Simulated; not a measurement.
# TiTe2 under changes of volume

One of the cells (26.760 Å³/atom); the others are scaled copies at fixed shape and fractional positions:

```
Te Ti
1.0
     3.77700    0.00000    0.00000
    -1.88850    3.27098    0.00000
     0.00000    0.00000    6.49800
Te Ti
2 1
Cartesian
  0.0000 2.1807 4.7903
  1.8885 1.0903 1.7077
  0.0000 0.0000 0.0000
```

- Program: an electronic-structure code
- Functional: r2SCAN
- Potentials or basis: all-electron LAPW, scalar-relativistic
- Cutoff: 222 eV (chosen from the basis error)
- Basis error allowed: 0.002 eV/atom
- k mesh: 8 × 8 × 4
- Occupations: fermi-dirac, width 0.05 eV
- Spin: no spin polarisation

```tsv
volume (Å³/atom)	energy over the lowest point (meV/atom)	pressure (GPa)	largest force (eV/Å)
25.154	?	?	?
25.689	16.98	4.0	0.152
26.225	6.35	2.4	0.040
26.760	0.88	0.9	0.219
27.295	0.00	-0.4	0.385
27.830	3.40	-1.6	0.539
28.365	10.58	-2.7	0.682
```

Problem. What does the run at 25.154 Å³/atom give?

Solution. Energy over the lowest point 33.28 meV/atom; pressure 5.8 GPa; largest force 0.358 eV/Å.

Worked out: A Birch-Murnaghan fit of order 3 (a polynomial in V^(-2/3)) to the other rows has its minimum at 27.13 Å³/atom with B0 = V·E''(V) = 66 GPa and B' = 3.9 at fixed shape and positions, which overstates the stiffness. It gives 33.23 meV/atom at 25.154 Å³/atom, against the run's 33.28, and -dE/dV = 5.8 GPa, against 5.8.

Energies are extrapolated to zero smearing.

Time and hardware: 7 timed runs behind this (r2SCAN single point; inputs of 3 atoms) took 8.5 to 9.9 s of wall time each (median 9.1 s), on 2 threads of Arm Neoverse V2. Launch command: `dft run input.yaml --threads 2 --pin off --max-ram 8192MiB --backend cpu --events-out ev --progress --plain --runs-dir out`. The hosts were shared, and the program was a development build.
